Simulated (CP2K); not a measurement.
Ti2Zn in CP2K: the effect of functional

Ti2Zn:

```
CELL_PARAMETERS angstrom
5.70705 0.00000 0.00000
4.10787 3.96179 0.00000
-4.90746 -1.98090 2.13619
ATOMIC_POSITIONS crystal
Zn 0.00000 0.00000 0.00000
Ti 0.33626 0.33626 0.00000
Ti 0.66374 0.66374 0.00000
```

The cell comes from a database or a generator and needn't be the stable form of this composition.

Alike in all runs:

```yaml
Program: CP2K 2026.2
Task: band structure
k_mesh: 12 × 12 × 12
Occupations: fermi-dirac, width 0.05 eV
Spin: no spin polarisation
```

```tsv
functional	potentials or basis	pressure (GPa)	largest force (eV/Å)
LDA	GTH_POTENTIALS Zn GTH-PADE-q12, Ti GTH-PADE-q12; TZVP-MOLOPT-PBE-GTH basis	?	?
PBEsol	POTENTIAL_UZH Zn GTH-PBE-q12, Ti GTH-PBE-q12; TZVP-MOLOPT-PBE-GTH basis	-2.4	0.05
r2SCAN	POTENTIAL_UZH Zn GTH-SCAN-q12, Ti GTH-SCAN-q12; TZVP-MOLOPT-SCAN-GTH basis	-0.2	0.08
```

Problem. What does the run with functional LDA give?

Solution. Pressure -6.8 GPa; largest force 0.05 eV/Å.

Caveats: the basis of atomic orbitals isn't converged, which shifts pressures, moduli and gaps; the potentials were made for another functional, which shifts forces and pressure (some runs).

Wall-clock times with 3 atoms in the input: PBEsol band structure, 7.6 min; LDA band structure, 7.6 min; r2SCAN band structure, 18 min. They ran on one thread of Arm Neoverse V1. Launch command: `OMP_NUM_THREADS=1 cp2k.psmp -i ti2zn_bands.inp -o ti2zn_bands.out`. Each time covers all that its run computed. The hosts were shared, so the times are rough.
